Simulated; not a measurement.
# Mn2Al3: further runs on the relaxed cell, part 2 of 2

Aim: for Mn2Al3, compare with the cell as listed.

DFT PBEsol, scalar-relativistic, plane waves, PAW. The steps go on from the part before.

### 3 Atoms relaxed in the listed cell

Contents of input.yaml:

```yaml
crystal:
  lattice:
    - [6.33347146, 0.0, 0.0]
    - [0.0, 6.33347146, 0.0]
    - [0.0, 0.0, 6.33347146]
  atoms:
    - { symbol: Mn, position: [0.1785708, 0.8214292, 0.3214292] }
    - { symbol: Mn, position: [0.3214292, 0.1785708, 0.8214292] }
    - { symbol: Mn, position: [0.8214292, 0.3214292, 0.1785708] }
    - { symbol: Mn, position: [0.6785708, 0.6785708, 0.6785708] }
    - { symbol: Mn, position: [0.5714292, 0.4285708, 0.9285708] }
    - { symbol: Mn, position: [0.4285708, 0.9285708, 0.5714292] }
    - { symbol: Mn, position: [0.9285708, 0.5714292, 0.4285708] }
    - { symbol: Mn, position: [0.0714292, 0.0714292, 0.0714292] }
    - { symbol: Al, position: [0.79587916, 0.95412084, 0.375] }
    - { symbol: Al, position: [0.70412084, 0.04587916, 0.875] }
    - { symbol: Al, position: [0.20412084, 0.45412084, 0.125] }
    - { symbol: Al, position: [0.29587916, 0.54587916, 0.625] }
    - { symbol: Al, position: [0.95412084, 0.375, 0.79587916] }
    - { symbol: Al, position: [0.04587916, 0.875, 0.70412084] }
    - { symbol: Al, position: [0.45412084, 0.125, 0.20412084] }
    - { symbol: Al, position: [0.54587916, 0.625, 0.29587916] }
    - { symbol: Al, position: [0.375, 0.79587916, 0.95412084] }
    - { symbol: Al, position: [0.875, 0.70412084, 0.04587916] }
    - { symbol: Al, position: [0.125, 0.20412084, 0.45412084] }
    - { symbol: Al, position: [0.625, 0.29587916, 0.54587916] }
basis:
  ecutwfc: 420
kpoints:
  mp_grid: { grid: [6, 6, 6] }
hamiltonian:
  xc: pbesol
scf:
  occupations: { method: gaussian, width: 0.1 }
output:
  forces: true
  stress: true
  eigenvalues: true
relax:
  adjacent_minimum: "off"
  f_tol: 0.01
  max_steps: 40
```

The run is started by

```bash
> dft run input.yaml --threads 4 --pin off --max-ram 10240MiB --backend cpu --events-out ev --progress --plain --runs-dir out
```

The log of the run:

```text
Warning: output.stress: scf.convergence.dr2_threshold = 1e-7 eV (the SCF's general default) is looser than the 2e-9 eV advised for a printed stress (1e-10 eV for each atom of the cell: 20). What an SCF threshold leaves in a stress goes as its square root, and in the free energy as the threshold itself, and one threshold admits the most on a small cell: of the crystals measured, under no hybrid functional and no lock of the moments, on runs that ended without the residual-converged pass, on stresses that held no estimate of that error, the worst erred by over 100 MPa in a component at 1e-7 eV an atom and by under 5 at 1e-10. Every solve of this run answers to scf.convergence.dr2_threshold, and the tensor of one is reported: a single SCF on the reported geometry and on this run's grids (its basis.xc_grid and basis.ecutrho_ratio typed), with scf.convergence.dr2_threshold at 2e-9 eV or tighter, prints it and tightens no other solve. Else set scf.convergence.dr2_threshold to 2e-9 eV or tighter. The threshold is an SCF's pass mark: one that does not reach it within its budget of iterations ends unconverged, or closes short of it on a stop that the run arms, and scf.convergence.dr2_threshold's page says what that costs each kind of run
Warning: RAYON_NUM_THREADS=4 ignored (pool sized by the plan → 4); use --threads N
Engine: dft, x86_64-unknown-linux-gnu
Pseudopotentials: kind: paw
Pseudopotential: Mn, paw, valence charge 15, recommended cutoff 420 eV (normal), Mn.paw
Pseudopotential: Al, paw, valence charge 3, recommended cutoff 420 eV (normal), Al.paw
Functional definition: PBEsol
  exchange = pbesol_x
  correlation = pbesol_c
Crystal: 20 atoms, lattice volume = 254.054 Å³
Basis set: ecut = 420 eV, 4945 PW (Γ), exchange–correlation on 90×90×90 points (8 copies of the dense FFT grid, shifted against one another)
Bands: 98, of which v1, the nominal top of the filled ones, is band 78 counted from 1 (77 counted from 0)
Symmetry: 24 space group operations
Space group: P4132 (ITA 213), of the structure as read, at distance tolerance 6.3e-5 Å
k-points: 20 of 216
Non-local potential: Mn, projectors of the file, l = 0: 3, l = 1: 2, l = 2: 3, l = 3: 1
Non-local potential: Al, projectors of the file, l = 0: 2, l = 1: 2, l = 2: 1
PAW form: soft (Blöchl's): semilocal exchange-correlation on the pseudo side does not see the compensation charge
PAW frozen core: Mn, regenerated for the run's functional, and the local potential with it (the file was generated under x = pbe(κ = 0.804, μ = 0.2195149727645171), c = pbe(β = 0.06672455060314922))
PAW frozen core: Al, regenerated for the run's functional, and the local potential with it (the file was generated under x = pbe(κ = 0.804, μ = 0.2195149727645171), c = pbe(β = 0.06672455060314922))
PAW one-centre angular grid: Mn, 590 points (default); XC on 64 Gauss nodes
PAW one-centre angular grid: Al, 110 points (default); XC on 64 Gauss nodes
Initial density: superposition of atomic densities (neutral atoms: chi_scale 0, normalization atom), corrected by the library's trained network
Initial wavefunctions: pseudopotential atomic-orbital guess
Functional: x = pbesol(κ = 0.804, μ = 0.12345679012345678), c = pbesol(β = 0.046)
SCF iter   1: F=—  HF=-37249.888766 eV  |F-HF|=—  |Δ(HF+E_count)|=         —  Δρ=1.30e-2  dr2=1.88e-1  ethr=1.77e-3  ⟨swp⟩=7.0  Hψ=7797  notcnv=0
preconditioner: auto → Kerker (q_TF=auto, 2.515 Å⁻¹)  [metal: Δε(μ)=0.011 eV  Ē_g=4.754 eV  σ=0.100 eV  W_gap=0.06  n_scr=80 (ndim 8)  ℏωp=22.3 eV  f_vac=0.000  D(μ)=8.35/eV (n_scr^D=80)]
SCF iter   2: F=—  HF=-37249.844979 eV  |F-HF|=—  |Δ(HF+E_count)|=   4.38e-2  Δρ=6.23e-3  dr2=5.78e-2  ethr=1.20e-4  ⟨swp⟩=2.8  Hψ=4011  notcnv=0  defer=172
SCF iter   3: F=—  HF=-37249.827747 eV  |F-HF|=—  |Δ(HF+E_count)|=   1.72e-2  Δρ=1.40e-3  dr2=9.07e-3  ethr=3.71e-5  ⟨swp⟩=2.0  Hψ=2905  notcnv=0  defer=172
SCF iter   4: F=—  HF=-37249.826654 eV  |F-HF|=—  |Δ(HF+E_count)|=   1.09e-3  Δρ=3.75e-4  dr2=9.09e-4  ethr=5.81e-6  ⟨swp⟩=2.0  Hψ=2300  notcnv=0  defer=172
SCF iter   5: F=—  HF=-37249.826292 eV  |F-HF|=—  |Δ(HF+E_count)|=   3.62e-4  Δρ=1.91e-4  dr2=1.13e-4  ethr=5.82e-7  ⟨swp⟩=2.0  Hψ=2736  notcnv=0  defer=172
SCF iter   6: F=—  HF=-37249.826276 eV  |F-HF|=—  |Δ(HF+E_count)|=   1.66e-5  Δρ=4.80e-5  dr2=5.22e-6  ethr=7.23e-8  ⟨swp⟩=2.0  Hψ=2522  notcnv=0  defer=172
SCF iter   7: F=-37249.826274 eV  HF=-37249.826275 eV  |F-HF|=6.44e-7  |Δ(HF+E_count)|=   5.91e-7  Δρ=1.59e-5  dr2=7.08e-7  ethr=1.60e-9  ⟨swp⟩=9.2  Hψ=8022  notcnv=0
SCF 1 converged in 7 iterations: F = -37249.826274 eV  dr2 = 7.08e-7
relax step   1: F+E_penalty+E_count = -37249.82627438 eV  Δ(F+E_penalty+E_count) = +0.000e0 eV  max|allowed force component| = 4.462e-2 eV/Å  Δτ_max = 0.0000 Å  (7 SCF iters, dr2 threshold 2.50e-6 eV, accepted)
Initial density: handed on by an earlier stage of this run
Initial wavefunctions: those handed on with the density
iter 1 solved again at ethr=2.96e-7 eV; its pass at ethr=3.10e-3 eV (dr2=4.62e-4 eV) is discarded
SCF iter   1: F=—  HF=-37249.827888 eV  |F-HF|=—  |Δ(HF+E_count)|=         —  Δρ=3.11e-4  dr2=4.83e-4  ethr=2.96e-7  ⟨swp⟩=2.0  Hψ=4914  notcnv=0  defer=100
preconditioner: auto → Kerker (q_TF=auto, 2.515 Å⁻¹)  [metal: Δε(μ)=0.018 eV  Ē_g=4.729 eV  σ=0.100 eV  W_gap=0.10  n_scr=80 (ndim 8)  ℏωp=22.3 eV  f_vac=0.000  D(μ)=8.67/eV (n_scr^D=80)]
SCF iter   2: F=—  HF=-37249.827806 eV  |F-HF|=—  |Δ(HF+E_count)|=   8.17e-5  Δρ=1.66e-4  dr2=1.73e-4  ethr=2.96e-7  ⟨swp⟩=1.0  Hψ=1787  notcnv=0  defer=100
SCF iter   3: F=—  HF=-37249.827757 eV  |F-HF|=—  |Δ(HF+E_count)|=   4.99e-5  Δρ=3.41e-5  dr2=4.28e-6  ethr=1.11e-7  ⟨swp⟩=2.0  Hψ=2681  notcnv=0  defer=100
SCF iter   4: F=—  HF=-37249.827703 eV  |F-HF|=—  |Δ(HF+E_count)|=   5.39e-5  Δρ=1.32e-5  dr2=3.58e-7  ethr=2.74e-9  ⟨swp⟩=2.0  Hψ=2682  notcnv=0  defer=100
iter 5 did not close the SCF: its close was put off for the readings that it lacked (scf_convergence_deferred on its scf_iter line)
SCF iter   5: F=-37249.827703 eV  HF=-37249.827703 eV  |F-HF|=1.02e-8  |Δ(HF+E_count)|=   7.72e-8  Δρ=2.14e-6  dr2=1.59e-8  ethr=2.29e-10  ⟨swp⟩=2.0  Hψ=2609  notcnv=0  defer=100
SCF iter   6: F=-37249.827703 eV  HF=-37249.827703 eV  |F-HF|=4.07e-10  |Δ(HF+E_count)|=   3.42e-9  Δρ=7.10e-7  dr2=8.11e-10  ethr=1.02e-11  ⟨swp⟩=6.8  Hψ=6618  notcnv=0
SCF 2 converged in 6 iterations: F = -37249.827703 eV  dr2 = 8.11e-10
relax step   2: F+E_penalty+E_count = -37249.82770256 eV  Δ(F+E_penalty+E_count) = -1.428e-3 eV  max|allowed force component| = 7.602e-3 eV/Å  Δτ_max = 0.0036 Å  (6 SCF iters, dr2 threshold 1.24e-7 eV, accepted)
iter 1 solved again at ethr=1.00e-12 eV; its pass at ethr=3.10e-3 eV (dr2=8.07e-10 eV) is discarded
SCF iter   1: F=—  HF=-37249.827704 eV  |F-HF|=—  |Δ(HF+E_count)|=         —  Δρ=7.07e-7  dr2=8.02e-10  ethr=1.00e-12  ⟨swp⟩=2.0  Hψ=6151  notcnv=0
preconditioner: auto → Kerker (q_TF=auto, 2.515 Å⁻¹)  [metal: Δε(μ)=0.018 eV  Ē_g=4.729 eV  σ=0.100 eV  W_gap=0.10  n_scr=80 (ndim 8)  ℏωp=22.3 eV  f_vac=0.000  D(μ)=8.68/eV (n_scr^D=80)]
iter 2 did not close the SCF: its close was put off for the readings that it lacked (scf_convergence_deferred on its scf_iter line)
SCF iter   2: F=-37249.827703 eV  HF=-37249.827703 eV  |F-HF|=1.46e-10  |Δ(HF+E_count)|=   1.17e-6  Δρ=3.73e-7  dr2=3.05e-10  ethr=1.00e-12  ⟨swp⟩=1.0  Hψ=1787  notcnv=0
iter 3 did not close the SCF: its close was put off for the readings that it lacked (scf_convergence_deferred on its scf_iter line)
SCF iter   3: F=-37249.827703 eV  HF=-37249.827703 eV  |F-HF|=2.18e-11  |Δ(HF+E_count)|=  7.28e-11  Δρ=6.19e-8  dr2=1.45e-11  ethr=1.00e-12  ⟨swp⟩=1.0  Hψ=1787  notcnv=0
iter 4 did not close the SCF: its close was put off for the readings that it lacked (scf_convergence_deferred on its scf_iter line)
SCF iter   4: F=-37249.827703 eV  HF=-37249.827703 eV  |F-HF|=0.00e0  |Δ(HF+E_count)|=    0.00e0  Δρ=1.50e-8  dr2=5.52e-13  ethr=1.00e-12  ⟨swp⟩=1.0  Hψ=1787  notcnv=0
iter 5 did not close the SCF: its close was put off for the readings that it lacked (scf_convergence_deferred on its scf_iter line)
SCF iter   5: F=-37249.827703 eV  HF=-37249.827703 eV  |F-HF|=7.28e-12  |Δ(HF+E_count)|=  1.46e-11  Δρ=7.27e-9  dr2=1.10e-13  ethr=1.00e-12  ⟨swp⟩=1.0  Hψ=1787  notcnv=0
SCF iter   6: F=-37249.827703 eV  HF=-37249.827703 eV  |F-HF|=1.46e-11  |Δ(HF+E_count)|=    0.00e0  Δρ=1.40e-9  dr2=5.25e-15  ethr=1.00e-12  ⟨swp⟩=1.0  Hψ=3827  notcnv=0
SCF 3 converged in 6 iterations: F = -37249.827703 eV  dr2 = 5.25e-15
relax step   3: F+E_penalty+E_count = -37249.82770257 eV  Δ(F+E_penalty+E_count) = -1.892e-10 eV  max|allowed force component| = 7.602e-3 eV/Å  Δτ_max = 0.0000 Å  (6 SCF iters, accepted)
SCF converged after 6 iterations
Free energy (F): -37249.827703 eV
Harris-Foulkes:  -37249.827703 eV  (|F-HF|=1.46e-11)
Internal energy: -37249.784306 eV  (E = F + TS)
E sigma→0 (E₀):  -37249.806004 eV
Entropy (-TS):   -0.043397 eV (-2.170 meV/atom)
Fermi energy:    13.220884 eV
--- Per-component energies (eV) ---
  E_band       = -1806.395037
  E_kinetic    = 2792.009149
  E_local      = -21842.440369  (includes V_loc(G=0)·N_el)
  E_nonlocal   = 2038.941160
  E_hartree    = 9583.041197
  E_xc         = -1406.988125
  E_vxc        = -1551.670642  (∫ρ·V_xc dr)
  E_paw        = -15608.441191  (= ΣΔE_a)
  E_vpaw       = -2409.316626  (= ΣTr[D̂ρ^β])
  E_aug_tail   = -0.000105  (compensation charges beyond the density's cutoff)
  E_ewald      = -12807.492892
  E_core_change = 1.586871  (= ΣΔE_core)
  E_smearing   = -0.043397  (= −TS)
  E_closure    = -0.000000  (closes the sum)
  Σ components = -37249.827703   (vs F -37249.827703, Δ=0.00e0)
--- Forces (eV/Å), atoms counted from 1 ---
  atom   1  Mn    -0.00629225     0.00629225     0.00629225
  atom   2  Mn     0.00629225    -0.00629225     0.00629225
  atom   3  Mn     0.00629225     0.00629225    -0.00629225
  atom   4  Mn    -0.00629225    -0.00629225    -0.00629225
  atom   5  Mn     0.00629225    -0.00629225    -0.00629225
  atom   6  Mn    -0.00629225    -0.00629225     0.00629225
  atom   7  Mn    -0.00629225     0.00629225    -0.00629225
  atom   8  Mn     0.00629225     0.00629225     0.00629225
  atom   9  Al     0.00760157    -0.00760157     0.00000000
  atom  10  Al    -0.00760157     0.00760157     0.00000000
  atom  11  Al    -0.00760157    -0.00760157     0.00000000
  atom  12  Al     0.00760157     0.00760157     0.00000000
  atom  13  Al    -0.00760157    -0.00000000     0.00760157
  atom  14  Al     0.00760157     0.00000000    -0.00760157
  atom  15  Al    -0.00760157     0.00000000    -0.00760157
  atom  16  Al     0.00760157     0.00000000     0.00760157
  atom  17  Al    -0.00000000     0.00760157    -0.00760157
  atom  18  Al    -0.00000000    -0.00760157     0.00760157
  atom  19  Al    -0.00000000    -0.00760157    -0.00760157
  atom  20  Al    -0.00000000     0.00760157     0.00760157
  max |Σ_I F_I| component: 6.10e-17 eV/Å
--- Stress (GPa, compression-positive) ---
       -0.024041       0.000000       0.000000
       -0.000000      -0.024041       0.000000
        0.000000       0.000000      -0.024041
  P = ⅓ Tr σ = -0.0240 GPa (-0.240 kbar)
--- Band table (eV; the first three rows and the last of 20) ---
  k-point 0: bands = ["-65.6767", "-65.6261", "-65.6261", "-65.6261", "-65.5752", "-65.5752", "-65.5752", "-65.5242", "-34.8405", "-34.8405", "-34.8285", "-34.8285", "-34.8285", "-34.6617", "-34.6617", "-34.6617", "-34.5310", "-34.5310", "-34.5310", "-34.4206", "-34.3930", "-34.3930", "-34.3930", "-34.3588", "-34.3588", "-34.3588", "-34.3461", "-34.3150", "-34.3150", "-34.3096", "-34.3096", "-34.3096", "1.9929", "5.1665", "5.1665", "5.1665", "5.8368", "5.8368", "5.8368", "8.0367", "8.0367", "8.0367", "8.5908", "8.5908", "8.6276", "8.6276", "8.6276", "9.1908", "9.2925", "9.2925", "9.2925", "9.9594", "9.9594", "9.9594", "10.3927", "10.5737", "10.5737", "10.7228", "10.7228", "10.7228", "11.2633", "11.2633", "11.2633", "11.4639", "11.4639", "11.6087", "11.6087", "11.6087", "11.7780", "12.3120", "12.3120", "12.3120", "12.3520", "12.3520", "12.3520", "12.6462", "12.6462", "12.6462", "13.4753", "13.4753", "13.6085", "13.6085", "13.6085", "13.8785", "13.8785", "13.8785", "14.2551", "14.2551", "14.2762", "14.5306", "14.5831", "14.5831", "14.5831", "15.2059", "15.2059", "15.2059", "16.0153", "16.0153"]
  k-point 1: bands = ["-65.6750", "-65.6392", "-65.6243", "-65.6129", "-65.5884", "-65.5770", "-65.5621", "-65.5259", "-34.8401", "-34.8387", "-34.8314", "-34.8268", "-34.8226", "-34.7030", "-34.6586", "-34.6228", "-34.5692", "-34.5346", "-34.4940", "-34.4232", "-34.3921", "-34.3902", "-34.3886", "-34.3621", "-34.3613", "-34.3554", "-34.3464", "-34.3171", "-34.3147", "-34.3139", "-34.3131", "-34.3059", "2.0977", "4.4195", "5.2481", "5.4844", "5.6865", "5.9002", "6.5769", "7.3581", "7.5770", "8.0729", "8.2736", "8.5927", "8.7699", "8.8152", "8.8810", "9.2076", "9.4511", "9.5797", "9.6613", "9.8317", "9.8492", "9.9803", "10.0545", "10.5921", "10.6010", "10.6594", "10.7128", "10.8725", "11.1463", "11.3978", "11.4011", "11.4495", "11.5521", "11.5639", "11.6676", "11.6711", "11.7727", "12.1710", "12.2288", "12.2714", "12.3229", "12.3643", "12.4179", "12.6443", "12.7028", "12.8031", "13.4954", "13.4977", "13.5034", "13.6303", "13.6569", "13.8240", "14.0500", "14.0964", "14.2089", "14.2290", "14.3277", "14.4414", "14.5284", "14.6184", "14.6648", "15.0144", "15.0472", "15.0779", "16.3414", "16.3691"]
  k-point 2: bands = ["-65.6700", "-65.6514", "-65.6193", "-65.6007", "-65.6007", "-65.5821", "-65.5497", "-65.5310", "-34.8389", "-34.8344", "-34.8344", "-34.8270", "-34.8053", "-34.7429", "-34.6487", "-34.6035", "-34.5895", "-34.5454", "-34.4634", "-34.4302", "-34.3869", "-34.3846", "-34.3815", "-34.3699", "-34.3590", "-34.3520", "-34.3475", "-34.3283", "-34.3194", "-34.3193", "-34.3091", "-34.3046", "2.4093", "3.6036", "5.4827", "5.7353", "5.8422", "6.0357", "6.6526", "6.9475", "7.5114", "7.5560", "7.7941", "8.7352", "8.7759", "8.9283", "9.3586", "9.3811", "9.4805", "9.6457", "9.7738", "9.8542", "9.9000", "9.9823", "10.0347", "10.4733", "10.6189", "10.6321", "10.9698", "11.0793", "11.1680", "11.3496", "11.3980", "11.4268", "11.4905", "11.5595", "11.6811", "11.8215", "12.0048", "12.0197", "12.0225", "12.2302", "12.2853", "12.3276", "12.3547", "12.5647", "13.0139", "13.0746", "13.4597", "13.5100", "13.5292", "13.6102", "13.6922", "13.8980", "14.0125", "14.0258", "14.2393", "14.2738", "14.3052", "14.4378", "14.6311", "14.7022", "14.8455", "14.8771", "14.9488", "15.0442", "16.4918", "16.6400"]
  k-point 19: bands = ["-65.6446", "-65.6446", "-65.6446", "-65.6446", "-65.5566", "-65.5566", "-65.5566", "-65.5566", "-34.8254", "-34.8254", "-34.8254", "-34.8254", "-34.7400", "-34.7400", "-34.7400", "-34.7400", "-34.4715", "-34.4715", "-34.4715", "-34.4715", "-34.3752", "-34.3752", "-34.3752", "-34.3752", "-34.3394", "-34.3394", "-34.3394", "-34.3394", "-34.3299", "-34.3299", "-34.3299", "-34.3299", "4.3423", "4.3423", "4.3423", "4.3423", "5.1608", "5.1608", "5.1608", "5.1608", "9.1401", "9.1401", "9.1401", "9.1401", "9.5648", "9.5648", "9.5648", "9.5648", "9.8959", "9.8959", "9.8959", "9.8959", "10.1974", "10.1974", "10.1974", "10.1974", "10.5668", "10.5668", "10.5668", "10.5668", "11.0528", "11.0528", "11.0528", "11.0528", "11.8817", "11.8817", "11.8817", "11.8817", "11.8985", "11.8985", "11.8985", "11.8985", "12.6690", "12.6690", "12.6690", "12.6690", "13.3252", "13.3252", "13.3252", "13.3252", "13.7883", "13.7883", "13.7883", "13.7883", "14.4873", "14.4873", "14.4873", "14.4873", "14.6169", "14.6169", "14.6169", "14.6169", "15.1527", "15.1527", "15.1527", "15.1527", "15.7807", "15.7807"]
--- Relaxed structure (3 steps of the walk, 3 accepted, 0 SCFs on fresh bases) ---
  F+E_penalty+E_count = -37249.82770257 eV   max|allowed force component| = 7.602e-3 eV/Å
  atoms:
    - { symbol: Mn, position: [0.1786972514652126, 0.8213027485347874, 0.3213027485347875] }
    - { symbol: Mn, position: [0.3213027485347875, 0.1786972514652126, 0.8213027485347874] }
    - { symbol: Mn, position: [0.8213027485347874, 0.3213027485347875, 0.1786972514652126] }
    - { symbol: Mn, position: [0.6786972514652128, 0.6786972514652128, 0.6786972514652128] }
    - { symbol: Mn, position: [0.5713027485347875, 0.4286972514652125, 0.9286972514652126] }
    - { symbol: Mn, position: [0.4286972514652125, 0.9286972514652126, 0.5713027485347875] }
    - { symbol: Mn, position: [0.9286972514652126, 0.5713027485347875, 0.4286972514652125] }
    - { symbol: Mn, position: [0.07130274853478742, 0.07130274853478742, 0.07130274853478742] }
    - { symbol: Al, position: [0.7962784073732867, 0.9537215926267134, 0.37500000000000006] }
    - { symbol: Al, position: [0.7037215926267133, 0.04627840737328673, 0.875] }
    - { symbol: Al, position: [0.2037215926267133, 0.4537215926267133, 0.125] }
    - { symbol: Al, position: [0.2962784073732867, 0.5462784073732868, 0.625] }
    - { symbol: Al, position: [0.9537215926267134, 0.37500000000000006, 0.7962784073732867] }
    - { symbol: Al, position: [0.04627840737328673, 0.875, 0.7037215926267133] }
    - { symbol: Al, position: [0.4537215926267133, 0.125, 0.2037215926267133] }
    - { symbol: Al, position: [0.5462784073732868, 0.625, 0.2962784073732867] }
    - { symbol: Al, position: [0.37500000000000006, 0.7962784073732867, 0.9537215926267134] }
    - { symbol: Al, position: [0.875, 0.7037215926267133, 0.04627840737328672] }
    - { symbol: Al, position: [0.125, 0.2037215926267133, 0.4537215926267133] }
    - { symbol: Al, position: [0.625, 0.2962784073732867, 0.5462784073732868] }
```

Run time: 19 s. Hardware: 4 threads of Intel Xeon 6975P-C (Granite Rapids), shared host; peak memory 1.1 GiB.

Step by step:

```
step  E - E(step 1) (eV/cell)  largest force component (eV/Å)
   1                   0.0000                          0.0446
   2                  -0.0014                          0.0076
   3                  -0.0014                          0.0076
```

Step 1 is the start.

### 4 What came out

This closing draws on all 2 parts.

```
                  quantity                                                            value
               listed cell  0.1 meV/atom above the relaxed cell, -0.1 GPa, gap none (metal)
listed cell, atoms relaxed   0.0 meV/atom above the relaxed cell, 0.0 GPa, gap none (metal)
```

The final runs have no spin polarisation, so a magnetic state may lie lower.
